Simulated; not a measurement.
# KI: energies, forces and stress near the listed structure

A set of self-consistent runs on KI under random distortions, further strains and shifts, swapped elements, distortions that keep the symmetry, to map its energy surface near the listed cell.

Method: DFT PBE, scalar-relativistic, plane waves, PAW.

1 further run of the same task is left out (set aside as unsound or not needed).

## Step 1: Starting point

The structure is cubic, space group Fm-3m (No. 225). Conventional cell: a = 7.049 Å, b = 7.049 Å, c = 7.049 Å, α = 90.00°, β = 90.00°, γ = 90.00°. K (site symmetry m-3m) has 6 I at 3.52 Å as nearest neighbours. I (site symmetry m-3m) is surrounded by 6 K at 3.52 Å.

Coordinates:

```cif
data_structure
_symmetry_space_group_name_H-M 'P 1'
_symmetry_Int_Tables_number 1
_cell_length_a 4.9845
_cell_length_b 4.9845
_cell_length_c 4.9845
_cell_angle_alpha 60.000
_cell_angle_beta 60.000
_cell_angle_gamma 60.000
_cell_volume 87.57
loop_
_atom_site_label
_atom_site_type_symbol
_atom_site_fract_x
_atom_site_fract_y
_atom_site_fract_z
_atom_site_occupancy
K1 K 0.00000 0.00000 0.00000 1
I1 I 0.50000 0.50000 0.50000 1
```

The structure comes from the Crystallography Open Database.

## Step 2: A change within a subgroup

The change: strain xx, yy, zz, yz, xz, xy = -4.8, +1.2, -4.8, +0.7, +0.6, -0.7 %; atoms moved by 0.06 Å root mean square, at most 0.06 Å.

The input, input.yaml:

```yaml
crystal:
  lattice:
    - [-0.002044239, 3.590952522, 3.379479522]
    - [3.377435283, 0.0, 3.377435283]
    - [3.333237426, 3.544710426, 0.044197857]
  atoms:
    - { symbol: K, position: [0.0, 0.0120373968, 0.0] }
    - { symbol: I, position: [0.5, 0.4879626032, 0.5] }
basis:
  ecutwfc: 420
kpoints:
  mp_grid: { grid: [6, 6, 6] }
hamiltonian:
  xc: pbe
scf:
  occupations: { method: gaussian, width: 0.02 }
output:
  forces: true
  stress: true
  eigenvalues: true
  populations: true
```

Launch:

```console
> dft run input.yaml --threads 1 --pin off --max-ram 1331MiB --backend cpu --events-out ev --progress --plain --runs-dir out
```

What it wrote:

```text
Warning: RAYON_NUM_THREADS=1 ignored (pool sized by the plan → 1); use --threads N
Engine: dft, x86_64-unknown-linux-gnu
Pseudopotentials: kind: paw
Pseudopotential: K, paw, valence charge 9, recommended cutoff 420 eV (normal), K.paw
Pseudopotential: I, paw, valence charge 17, recommended cutoff 420 eV (normal), I.paw
Functional definition: PBE
  parameter kappa = 0.804
  parameter beta = 0.06672455060314922
  exchange = pbe_x(kappa = kappa, mu = beta*pi^2/3)
  correlation = pbe_c(beta = beta)
Crystal: 2 atoms, lattice volume = 80.374 Å³
Basis set: ecut = 420 eV, 1545 PW (Γ), exchange–correlation on 72×64×72 points (8 copies of the dense FFT grid, shifted against one another)
Bands: 17, of which v1, the nominal top of the filled ones, is band 13 counted from 1 (12 counted from 0)
Symmetry: 2 space group operations
Space group: C2 (ITA 5), of the structure as read, at distance tolerance 4.3e-5 Å
k-points: 68 of 216 (time reversal used)
Non-local potential: K, projectors of the file, l = 0: 3, l = 1: 2, l = 2: 2
Non-local potential: I, projectors of the file, l = 0: 2, l = 1: 2, l = 2: 2, l = 3: 2
PAW form: soft (Blöchl's): semilocal exchange-correlation on the pseudo side does not see the compensation charge
PAW one-centre angular grid: K, 110 points (default); XC on 64 Gauss nodes
PAW one-centre angular grid: I, 590 points (default); XC on 64 Gauss nodes
Initial density: superposition of atomic densities (neutral atoms: chi_scale 0, normalization atom), corrected by the library's trained network
Initial wavefunctions: pseudopotential atomic-orbital guess
Functional: x = pbe(κ = 0.804, μ = 0.2195149727645171), c = pbe(β = 0.06672455060314922)
SCF iter   1: F=—  HF=-9053.588598 eV  |F-HF|=—  |Δ(HF+E_count)|=         —  Δρ=2.78e-4  dr2=6.08e-5  ethr=1.77e-3  ⟨swp⟩=7.7  Hψ=7107  notcnv=0
preconditioner: auto → none  [insulator: Δε(μ)=4.141 eV  Ē_g=13.888 eV  σ=0.020 eV  W_gap=1.00  n_scr=14 (ndim 8)  ℏωp=15.5 eV  f_vac=0.108  D(μ)=0.00/eV (n_scr^D=0)  ε∞_Penn≈2.2]
SCF iter   2: F=—  HF=-9053.587911 eV  |F-HF|=—  |Δ(HF+E_count)|=   6.88e-4  Δρ=3.11e-4  dr2=1.52e-4  ethr=2.34e-7  ⟨swp⟩=3.0  Hψ=3238  notcnv=0
SCF iter   3: F=—  HF=-9053.587867 eV  |F-HF|=—  |Δ(HF+E_count)|=   4.39e-5  Δρ=1.57e-4  dr2=3.56e-5  ethr=2.34e-7  ⟨swp⟩=2.0  Hψ=2040  notcnv=0
SCF iter   4: F=—  HF=-9053.587869 eV  |F-HF|=—  |Δ(HF+E_count)|=   2.18e-6  Δρ=2.01e-5  dr2=2.91e-7  ethr=1.37e-7  ⟨swp⟩=2.0  Hψ=2040  notcnv=0
SCF iter   5: F=—  HF=-9053.587870 eV  |F-HF|=—  |Δ(HF+E_count)|=   1.18e-6  Δρ=9.52e-6  dr2=1.14e-7  ethr=1.12e-9  ⟨swp⟩=2.2  Hψ=2052  notcnv=0
SCF iter   6: F=-9053.587870 eV  HF=-9053.587870 eV  |F-HF|=6.50e-8  |Δ(HF+E_count)|=   2.17e-8  Δρ=5.92e-6  dr2=5.04e-8  ethr=3.85e-10  ⟨swp⟩=5.7  Hψ=4902  notcnv=0
SCF 1 converged in 6 iterations: F = -9053.587870 eV  dr2 = 5.04e-8
SCF converged after 6 iterations
Free energy (F): -9053.587870 eV
Harris-Foulkes:  -9053.587870 eV  (|F-HF|=6.50e-8)
Internal energy: -9053.587870 eV  (E = F + TS)
E sigma→0 (E₀):  -9053.587870 eV
Fermi energy:    5.150835 eV
--- Per-component energies (eV) ---
  E_band       = -501.880219
  E_kinetic    = 444.347086
  E_local      = -2727.626425  (includes V_loc(G=0)·N_el)
  E_nonlocal   = -77.221615
  E_hartree    = 1300.199265
  E_xc         = -263.997066
  E_vxc        = -294.508986  (∫ρ·V_xc dr)
  E_paw        = -5599.150606  (= ΣΔE_a)
  E_vpaw       = -447.256192  (= ΣTr[D̂ρ^β])
  E_aug_tail   = -0.000014  (compensation charges beyond the density's cutoff)
  E_ewald      = -2130.138495
  E_smearing   = -0.000000  (= −TS)
  E_closure    = 0.000000  (closes the sum)
  Σ components = -9053.587870   (vs F -9053.587870, Δ=0.00e0)
--- Forces (eV/Å), atoms counted from 1 ---
  atom   1  K     -0.17979864     0.00000000    -0.17979864
  atom   2  I      0.17976432    -0.00000000     0.17976432
  max |Σ_I F_I| component: 3.43e-5 eV/Å
--- Stress (GPa, compression-positive) ---
        3.211596       0.033110      -0.090333
        0.033110       0.728314      -0.033110
       -0.090333      -0.033110       3.211596
  P = ⅓ Tr σ = 2.3838 GPa (23.838 kbar)
--- Band table (eV; the first three rows and the last of 68) ---
  k-point 0: bands = ["-39.7661", "-39.7654", "-39.7625", "-39.7619", "-39.7601", "-25.2991", "-8.8119", "-8.8076", "-8.7971", "-7.6147", "3.0034", "3.0333", "3.0801", "7.2215", "9.2438", "9.6001", "9.6992"]
  k-point 1: bands = ["-39.7661", "-39.7655", "-39.7625", "-39.7619", "-39.7601", "-25.2981", "-8.8894", "-8.8070", "-8.8008", "-7.4907", "2.5710", "2.8835", "2.9179", "7.8847", "9.4459", "9.7167", "9.9043"]
  k-point 2: bands = ["-39.7661", "-39.7655", "-39.7625", "-39.7618", "-39.7601", "-25.2961", "-9.0167", "-8.8058", "-8.8054", "-7.2696", "1.8133", "2.6599", "2.7002", "8.4989", "10.3042", "10.4520", "10.6812"]
  k-point 67: bands = ["-39.7661", "-39.7654", "-39.7625", "-39.7618", "-39.7601", "-25.2951", "-8.8617", "-8.8357", "-8.8291", "-7.4453", "1.8437", "2.6718", "2.7272", "7.8579", "9.0628", "11.1484", "12.0338"]
--- Löwdin populations: 2 sites ---
  site symbol       q [e]
     0      K      8.3059
     1      I     17.6388
  spilling = 0.002124 (of n_electrons = 26.000000)
```

Wall time 23 s (1 thread of an x86-64 CPU, shared host); peak memory 0.41 GiB.

Per atom:

```
atom  Löwdin electrons
  K1              8.31
  I2             17.64
```

## Step 3: Substitution of an element, cell strained: K → Na, first probe

Against the listed cell: Na takes all sites of K, and lengths are scaled by 0.935 as a first guess of the size; strain xx, yy, zz, yz, xz, xy = -0.5, -0.5, -0.5, +0.0, +0.0, +0.0 %.

The input, input.yaml:

```yaml
crystal:
  lattice:
    - [0.0, 3.2787243242, 3.2787243242]
    - [3.2787243242, 0.0, 3.2787243242]
    - [3.2787243242, 3.2787243242, 0.0]
  atoms:
    - { symbol: Na, position: [0.0, 0.0, 0.0] }
    - { symbol: I, position: [0.5, 0.5, 0.5] }
basis:
  ecutwfc: 420
kpoints:
  mp_grid: { grid: [6, 6, 6] }
hamiltonian:
  xc: pbe
scf:
  occupations: { method: gaussian, width: 0.1 }
output:
  forces: true
  stress: true
  eigenvalues: true
```

Launch:

```console
> dft run input.yaml --threads 1 --pin off --max-ram 1331MiB --backend cpu --events-out ev --progress --plain --runs-dir out
```

What it wrote:

```text
Warning: RAYON_NUM_THREADS=1 ignored (pool sized by the plan → 1); use --threads N
[... 2 set-up lines as earlier in the session ...]
Pseudopotential: Na, paw, valence charge 9, recommended cutoff 420 eV (normal), Na.paw
[... 6 set-up lines as earlier in the session ...]
Crystal: 2 atoms, lattice volume = 70.493 Å³
Basis set: ecut = 420 eV, 1411 PW (Γ), exchange–correlation on 64×64×64 points (8 copies of the dense FFT grid, shifted against one another)
Bands: 17, of which v1, the nominal top of the filled ones, is band 13 counted from 1 (12 counted from 0)
Symmetry: 48 space group operations
Space group: Fm-3m (ITA 225), of the structure as read, at distance tolerance 4.1e-5 Å
k-points: 16 of 216
Non-local potential: Na, projectors of the file, l = 0: 3, l = 1: 2, l = 2: 1
[... 2 set-up lines as earlier in the session ...]
PAW one-centre angular grid: Na, 110 points (default); XC on 64 Gauss nodes
[... 4 set-up lines as earlier in the session ...]
SCF iter   1: F=—  HF=-9001.884394 eV  |F-HF|=—  |Δ(HF+E_count)|=         —  Δρ=5.07e-4  dr2=3.90e-4  ethr=1.77e-3  ⟨swp⟩=5.9  Hψ=1446  notcnv=0
preconditioner: auto → none  [insulator: Δε(μ)=3.541 eV  Ē_g=10.453 eV  σ=0.100 eV  W_gap=1.00  n_scr=14 (ndim 8)  ℏωp=12.5 eV  f_vac=0.088  D(μ)=0.00/eV (n_scr^D=0)  ε∞_Penn≈2.4]
SCF iter   2: F=—  HF=-9001.884623 eV  |F-HF|=—  |Δ(HF+E_count)|=   2.29e-4  Δρ=7.56e-4  dr2=9.64e-4  ethr=1.50e-6  ⟨swp⟩=3.1  Hψ=676  notcnv=0
SCF iter   3: F=—  HF=-9001.884393 eV  |F-HF|=—  |Δ(HF+E_count)|=   2.31e-4  Δρ=4.56e-4  dr2=3.49e-4  ethr=1.50e-6  ⟨swp⟩=2.1  Hψ=339  notcnv=0
SCF iter   4: F=—  HF=-9001.884306 eV  |F-HF|=—  |Δ(HF+E_count)|=   8.67e-5  Δρ=1.55e-4  dr2=3.87e-5  ethr=1.34e-6  ⟨swp⟩=2.0  Hψ=335  notcnv=0
SCF iter   5: F=—  HF=-9001.884323 eV  |F-HF|=—  |Δ(HF+E_count)|=   1.69e-5  Δρ=1.69e-5  dr2=3.98e-7  ethr=1.49e-7  ⟨swp⟩=2.9  Hψ=416  notcnv=0
SCF iter   6: F=-9001.884323 eV  HF=-9001.884323 eV  |F-HF|=6.41e-8  |Δ(HF+E_count)|=   1.35e-7  Δρ=7.85e-6  dr2=7.54e-8  ethr=3.85e-10  ⟨swp⟩=6.6  Hψ=1247  notcnv=0
SCF 1 converged in 6 iterations: F = -9001.884323 eV  dr2 = 7.54e-8
SCF converged after 6 iterations
Free energy (F): -9001.884323 eV
Harris-Foulkes:  -9001.884323 eV  (|F-HF|=6.41e-8)
Internal energy: -9001.884323 eV  (E = F + TS)
E sigma→0 (E₀):  -9001.884323 eV
Fermi energy:    4.458135 eV
--- Per-component energies (eV) ---
  E_band       = -622.958663
  E_kinetic    = 309.480077
  E_local      = -3399.732715  (includes V_loc(G=0)·N_el)
  E_nonlocal   = 24.895046
  E_hartree    = 1539.643862
  E_xc         = -167.136503
  E_vxc        = -178.812791  (∫ρ·V_xc dr)
  E_paw        = -5080.330017  (= ΣΔE_a)
  E_vpaw       = -458.059322  (= ΣTr[D̂ρ^β])
  E_aug_tail   = -0.000041  (compensation charges beyond the density's cutoff)
  E_ewald      = -2228.704032
  E_smearing   = -0.000000  (= −TS)
  E_closure    = -0.000000  (closes the sum)
  Σ components = -9001.884323   (vs F -9001.884323, Δ=0.00e0)
--- Forces (eV/Å), atoms counted from 1 ---
  atom   1  Na    -0.00000000     0.00000000     0.00000000
  atom   2  I      0.00000000    -0.00000000    -0.00000000
  max |Σ_I F_I| component: 6.67e-29 eV/Å
--- Stress (GPa, compression-positive) ---
       -0.189512       0.000000      -0.000000
        0.000000      -0.189512      -0.000000
       -0.000000       0.000000      -0.189512
  P = ⅓ Tr σ = -0.1895 GPa (-1.895 kbar)
--- Band table (eV; the first three rows and the last of 16) ---
  k-point 0: bands = ["-47.8888", "-40.3251", "-40.3251", "-40.3221", "-40.3221", "-40.3221", "-19.8012", "-19.8012", "-19.8012", "-8.2361", "2.6847", "2.6847", "2.6847", "6.2285", "10.6414", "10.6414", "10.6414"]
  k-point 1: bands = ["-47.8888", "-40.3251", "-40.3251", "-40.3220", "-40.3220", "-40.3220", "-19.8022", "-19.8012", "-19.8012", "-8.1705", "1.9985", "2.6160", "2.6160", "7.0171", "10.1339", "10.8122", "10.8122"]
  k-point 2: bands = ["-47.8888", "-40.3251", "-40.3251", "-40.3220", "-40.3220", "-40.3220", "-19.8044", "-19.8014", "-19.8014", "-8.0322", "1.0336", "2.4874", "2.4874", "7.7411", "10.3714", "10.3714", "10.5043"]
  k-point 15: bands = ["-47.8887", "-40.3251", "-40.3251", "-40.3220", "-40.3219", "-40.3219", "-19.8040", "-19.8030", "-19.8026", "-7.8845", "1.1286", "1.6585", "1.8603", "7.9787", "9.2085", "11.1391", "11.2001"]
```

Run time: 3.4 s. Hardware: 1 thread of an x86-64 CPU, shared host; peak memory 0.33 GiB.

## Step 4: Substitution of an element, cell strained: K → Na

input.yaml, as its differences from that of step 3:

```diff
@@ -15,3 +15,3 @@
 scf:
-  occupations: { method: gaussian, width: 0.1 }
+  occupations: { method: gaussian, width: 0.02 }
 output:
@@ -20 +20,2 @@
   eigenvalues: true
+  populations: true
```

Launch:

```console
> dft run input.yaml --threads 1 --pin off --max-ram 1331MiB --backend cpu --events-out ev --progress --plain --runs-dir out
```

What it wrote:

```text
Warning: RAYON_NUM_THREADS=1 ignored (pool sized by the plan → 1); use --threads N
[... 9 set-up lines as earlier in the session ...]
Crystal: 2 atoms, lattice volume = 70.493 Å³
Basis set: ecut = 420 eV, 1411 PW (Γ), exchange–correlation on 64×64×64 points (8 copies of the dense FFT grid, shifted against one another)
Bands: 17, of which v1, the nominal top of the filled ones, is band 13 counted from 1 (12 counted from 0)
[... 2 set-up lines as earlier in the session ...]
k-points: 16 of 216
[... 8 set-up lines as earlier in the session ...]
SCF iter   1: F=—  HF=-9001.884395 eV  |F-HF|=—  |Δ(HF+E_count)|=         —  Δρ=5.09e-4  dr2=3.93e-4  ethr=1.77e-3  ⟨swp⟩=6.3  Hψ=1482  notcnv=0
preconditioner: auto → none  [insulator: Δε(μ)=3.541 eV  Ē_g=10.453 eV  σ=0.020 eV  W_gap=1.00  n_scr=14 (ndim 8)  ℏωp=12.5 eV  f_vac=0.088  D(μ)=0.00/eV (n_scr^D=0)  ε∞_Penn≈2.4]
SCF iter   2: F=—  HF=-9001.884629 eV  |F-HF|=—  |Δ(HF+E_count)|=   2.34e-4  Δρ=7.58e-4  dr2=9.69e-4  ethr=1.51e-6  ⟨swp⟩=3.1  Hψ=729  notcnv=0
SCF iter   3: F=—  HF=-9001.884396 eV  |F-HF|=—  |Δ(HF+E_count)|=   2.33e-4  Δρ=4.56e-4  dr2=3.51e-4  ethr=1.51e-6  ⟨swp⟩=2.1  Hψ=339  notcnv=0
SCF iter   4: F=—  HF=-9001.884308 eV  |F-HF|=—  |Δ(HF+E_count)|=   8.79e-5  Δρ=1.56e-4  dr2=3.92e-5  ethr=1.35e-6  ⟨swp⟩=2.0  Hψ=335  notcnv=0
SCF iter   5: F=—  HF=-9001.884323 eV  |F-HF|=—  |Δ(HF+E_count)|=   1.47e-5  Δρ=1.68e-5  dr2=3.92e-7  ethr=1.51e-7  ⟨swp⟩=2.9  Hψ=416  notcnv=0
SCF iter   6: F=-9001.884323 eV  HF=-9001.884323 eV  |F-HF|=6.23e-8  |Δ(HF+E_count)|=   1.33e-7  Δρ=7.75e-6  dr2=7.32e-8  ethr=3.85e-10  ⟨swp⟩=6.4  Hψ=1242  notcnv=0
SCF 1 converged in 6 iterations: F = -9001.884323 eV  dr2 = 7.32e-8
SCF converged after 6 iterations
Free energy (F): -9001.884323 eV
Harris-Foulkes:  -9001.884323 eV  (|F-HF|=6.23e-8)
Internal energy: -9001.884323 eV  (E = F + TS)
E sigma→0 (E₀):  -9001.884323 eV
Fermi energy:    4.456652 eV
--- Per-component energies (eV) ---
  E_band       = -622.958535
  E_kinetic    = 309.480066
  E_local      = -3399.732582  (includes V_loc(G=0)·N_el)
  E_nonlocal   = 24.895033
  E_hartree    = 1539.643744
  E_xc         = -167.136496
  E_vxc        = -178.812782  (∫ρ·V_xc dr)
  E_paw        = -5080.330015  (= ΣΔE_a)
  E_vpaw       = -458.059309  (= ΣTr[D̂ρ^β])
  E_aug_tail   = -0.000041  (compensation charges beyond the density's cutoff)
  E_ewald      = -2228.704032
  E_smearing   = -0.000000  (= −TS)
  E_closure    = 0.000000  (closes the sum)
  Σ components = -9001.884323   (vs F -9001.884323, Δ=0.00e0)
--- Forces (eV/Å), atoms counted from 1 ---
  atom   1  Na    -0.00000000     0.00000000    -0.00000000
  atom   2  I      0.00000000    -0.00000000    -0.00000000
  max |Σ_I F_I| component: 5.84e-29 eV/Å
--- Stress (GPa, compression-positive) ---
       -0.189510       0.000000       0.000000
        0.000000      -0.189510       0.000000
       -0.000000       0.000000      -0.189510
  P = ⅓ Tr σ = -0.1895 GPa (-1.895 kbar)
--- Band table (eV; the first three rows and the last of 16) ---
  k-point 0: bands = ["-47.8888", "-40.3251", "-40.3251", "-40.3220", "-40.3220", "-40.3220", "-19.8012", "-19.8012", "-19.8012", "-8.2361", "2.6847", "2.6847", "2.6847", "6.2285", "10.6414", "10.6414", "10.6414"]
  k-point 1: bands = ["-47.8888", "-40.3251", "-40.3251", "-40.3220", "-40.3220", "-40.3220", "-19.8022", "-19.8012", "-19.8012", "-8.1705", "1.9985", "2.6160", "2.6160", "7.0171", "10.1339", "10.8122", "10.8122"]
  k-point 2: bands = ["-47.8888", "-40.3251", "-40.3251", "-40.3220", "-40.3220", "-40.3220", "-19.8044", "-19.8014", "-19.8014", "-8.0322", "1.0336", "2.4874", "2.4874", "7.7411", "10.3714", "10.3714", "10.5043"]
  k-point 15: bands = ["-47.8887", "-40.3251", "-40.3250", "-40.3220", "-40.3219", "-40.3219", "-19.8040", "-19.8030", "-19.8026", "-7.8845", "1.1286", "1.6585", "1.8603", "7.9787", "9.2086", "11.1391", "11.2001"]
--- Löwdin populations: 2 sites ---
  site symbol       q [e]
     0     Na      8.3623
     1      I     17.5980
  spilling = 0.001526 (of n_electrons = 26.000000)
```

Wall time 4.4 s (1 thread of an x86-64 CPU, shared host); peak memory 0.34 GiB.

Per atom:

```
atom  Löwdin electrons
 Na1              8.36
  I2             17.60
```

## Step 5: A change within the space group

What differs from the listed cell: strain xx, yy, zz, yz, xz, xy = +2.1, +2.1, +2.1, +0.0, +0.0, +0.0 %.

The input, input.yaml:

```yaml
crystal:
  lattice:
    - [0.0, 3.597014748, 3.597014748]
    - [3.597014748, 0.0, 3.597014748]
    - [3.597014748, 3.597014748, 0.0]
  atoms:
    - { symbol: K, position: [0.0, 0.0, 0.0] }
    - { symbol: I, position: [0.5, 0.5, 0.5] }
basis:
  ecutwfc: 420
kpoints:
  mp_grid: { grid: [6, 6, 6] }
hamiltonian:
  xc: pbe
scf:
  occupations: { method: gaussian, width: 0.02 }
output:
  forces: true
  stress: true
  eigenvalues: true
```

Launch:

```console
> dft run input.yaml --threads 1 --pin off --max-ram 1331MiB --backend cpu --events-out ev --progress --plain --runs-dir out
```

What it wrote:

```text
Warning: RAYON_NUM_THREADS=1 ignored (pool sized by the plan → 1); use --threads N
[... 9 set-up lines as earlier in the session ...]
Crystal: 2 atoms, lattice volume = 93.080 Å³
Basis set: ecut = 420 eV, 1837 PW (Γ), exchange–correlation on 72×72×72 points (8 copies of the dense FFT grid, shifted against one another)
Bands: 17, of which v1, the nominal top of the filled ones, is band 13 counted from 1 (12 counted from 0)
[... 1 set-up line as earlier in the session ...]
Space group: Fm-3m (ITA 225), of the structure as read, at distance tolerance 4.5e-5 Å
k-points: 16 of 216
[... 8 set-up lines as earlier in the session ...]
SCF iter   1: F=—  HF=-9053.698247 eV  |F-HF|=—  |Δ(HF+E_count)|=         —  Δρ=2.44e-4  dr2=4.37e-5  ethr=1.77e-3  ⟨swp⟩=7.4  Hψ=1627  notcnv=0
preconditioner: auto → none  [insulator: Δε(μ)=3.836 eV  Ē_g=13.665 eV  σ=0.020 eV  W_gap=1.00  n_scr=14 (ndim 8)  ℏωp=14.4 eV  f_vac=0.163  D(μ)=0.00/eV (n_scr^D=0)  ε∞_Penn≈2.1]
SCF iter   2: F=—  HF=-9053.697681 eV  |F-HF|=—  |Δ(HF+E_count)|=   5.66e-4  Δρ=3.12e-4  dr2=1.79e-4  ethr=1.68e-7  ⟨swp⟩=3.6  Hψ=890  notcnv=0
SCF iter   3: F=—  HF=-9053.697623 eV  |F-HF|=—  |Δ(HF+E_count)|=   5.77e-5  Δρ=1.63e-4  dr2=4.37e-5  ethr=1.68e-7  ⟨swp⟩=2.0  Hψ=480  notcnv=0
SCF iter   4: F=—  HF=-9053.697616 eV  |F-HF|=—  |Δ(HF+E_count)|=   7.92e-6  Δρ=2.56e-5  dr2=9.03e-7  ethr=1.68e-7  ⟨swp⟩=2.0  Hψ=480  notcnv=0
iter 5 did not close the SCF: its close was put off for the readings that it lacked (scf_convergence_deferred on its scf_iter line)
SCF iter   5: F=-9053.697616 eV  HF=-9053.697616 eV  |F-HF|=1.82e-8  |Δ(HF+E_count)|=   7.33e-7  Δρ=3.62e-6  dr2=2.04e-8  ethr=3.47e-9  ⟨swp⟩=2.1  Hψ=481  notcnv=0
SCF iter   6: F=-9053.697616 eV  HF=-9053.697616 eV  |F-HF|=1.80e-9  |Δ(HF+E_count)|=   6.21e-9  Δρ=9.93e-7  dr2=2.05e-9  ethr=7.83e-11  ⟨swp⟩=4.2  Hψ=1229  notcnv=0
SCF 1 converged in 6 iterations: F = -9053.697616 eV  dr2 = 2.05e-9
SCF converged after 6 iterations
Free energy (F): -9053.697616 eV
Harris-Foulkes:  -9053.697616 eV  (|F-HF|=1.80e-9)
Internal energy: -9053.697616 eV  (E = F + TS)
E sigma→0 (E₀):  -9053.697616 eV
Fermi energy:    3.778736 eV
--- Per-component energies (eV) ---
  E_band       = -532.169393
  E_kinetic    = 442.562441
  E_local      = -2893.366829  (includes V_loc(G=0)·N_el)
  E_nonlocal   = -77.469296
  E_hartree    = 1368.309613
  E_xc         = -263.243819
  E_vxc        = -293.469437  (∫ρ·V_xc dr)
  E_paw        = -5598.997878  (= ΣΔE_a)
  E_vpaw       = -447.042546  (= ΣTr[D̂ρ^β])
  E_aug_tail   = -0.000005  (compensation charges beyond the density's cutoff)
  E_ewald      = -2031.491844
  E_smearing   = -0.000000  (= −TS)
  E_closure    = 0.000000  (closes the sum)
  Σ components = -9053.697616   (vs F -9053.697616, Δ=0.00e0)
--- Forces (eV/Å), atoms counted from 1 ---
  atom   1  K     -0.00000000     0.00000000    -0.00000000
  atom   2  I      0.00000000    -0.00000000     0.00000000
  max |Σ_I F_I| component: 7.74e-29 eV/Å
--- Stress (GPa, compression-positive) ---
       -0.051039      -0.000000      -0.000000
       -0.000000      -0.051039       0.000000
       -0.000000       0.000000      -0.051039
  P = ⅓ Tr σ = -0.0510 GPa (-0.510 kbar)
--- Band table (eV; the first three rows and the last of 16) ---
  k-point 0: bands = ["-40.8436", "-40.8436", "-40.8412", "-40.8412", "-40.8412", "-26.7377", "-10.2193", "-10.2193", "-10.2193", "-8.5690", "1.8562", "1.8562", "1.8562", "5.7011", "8.3781", "8.3781", "8.3781"]
  k-point 1: bands = ["-40.8436", "-40.8436", "-40.8412", "-40.8412", "-40.8412", "-26.7373", "-10.2480", "-10.2199", "-10.2199", "-8.5138", "1.4784", "1.7777", "1.7777", "6.2950", "8.2818", "8.6534", "8.6534"]
  k-point 2: bands = ["-40.8436", "-40.8436", "-40.8412", "-40.8412", "-40.8412", "-26.7366", "-10.3009", "-10.2209", "-10.2209", "-8.4065", "0.8980", "1.6312", "1.6312", "7.1145", "8.7444", "9.3142", "9.3142"]
  k-point 15: bands = ["-40.8436", "-40.8436", "-40.8412", "-40.8412", "-40.8412", "-26.7357", "-10.2501", "-10.2494", "-10.2389", "-8.4160", "1.0601", "1.3440", "1.3668", "7.5566", "8.1076", "9.1667", "9.9833"]
```

Wall time 4.2 s (1 thread of an x86-64 CPU, shared host); peak memory 0.36 GiB.

(Part 1 of 2 ends here.)
